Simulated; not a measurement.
**CuSn (Sorosite) under changes of volume**

One of the cells (19.332 Å³/atom); the others are scaled copies at fixed shape and fractional positions:

```
Sn Cu
1.0
     4.19000    0.00000    0.00000
    -2.09500    3.62865    0.00000
     0.00000    0.00000    5.08600
Sn Cu
2 2
Direct
  0.66667 0.33333 0.75000
  0.33333 0.66667 0.25000
  0.00000 0.00000 0.50000
  0.00000 0.00000 0.00000
```

```yaml
Program: an electronic-structure code
Functional: PBEsol
Potentials_or_basis: all-electron LAPW, scalar-relativistic
Cutoff: 298 eV (chosen from the basis error)
Basis_error_allowed: 0.001 eV/atom
k_mesh: 7 × 7 × 5
Occupations: fermi-dirac, width 0.05 eV
Spin: no spin polarisation
```

```tsv
volume (Å³/atom)	energy over the lowest point (meV/atom)	pressure (GPa)
18.172	0.00	0.6
18.559	0.75	-1.2
18.945	5.88	-2.9
19.332	14.86	-4.4
19.719	?	?
20.105	42.38	-6.8
20.492	60.11	-7.8
```

Question: What does the run at 19.719 Å³/atom give?

Answer: Energy over the lowest point 27.17 meV/atom; pressure -5.7 GPa.

Worked out: A Birch-Murnaghan fit of order 3 (a polynomial in V^(-2/3)) to the other rows has its minimum at 18.30 Å³/atom with B0 = V·E''(V) = 94 GPa and B' = 5.5 at fixed shape and positions, which overstates the stiffness. It gives 27.19 meV/atom at 19.719 Å³/atom, against the run's 27.17, and -dE/dV = -5.7 GPa, against -5.7.

Energies are extrapolated to zero smearing.

Time and hardware: 7 timed runs behind this (PBEsol single point; inputs of 4 atoms) needed 11 to 13 s of wall time each (median 12 s), on 2 threads of Arm Neoverse V2. Launch command: `dft run input.yaml --threads 2 --pin off --max-ram 8192MiB --backend cpu --events-out ev --progress --plain --runs-dir out`. The hosts were shared with other jobs. The program was a development build.
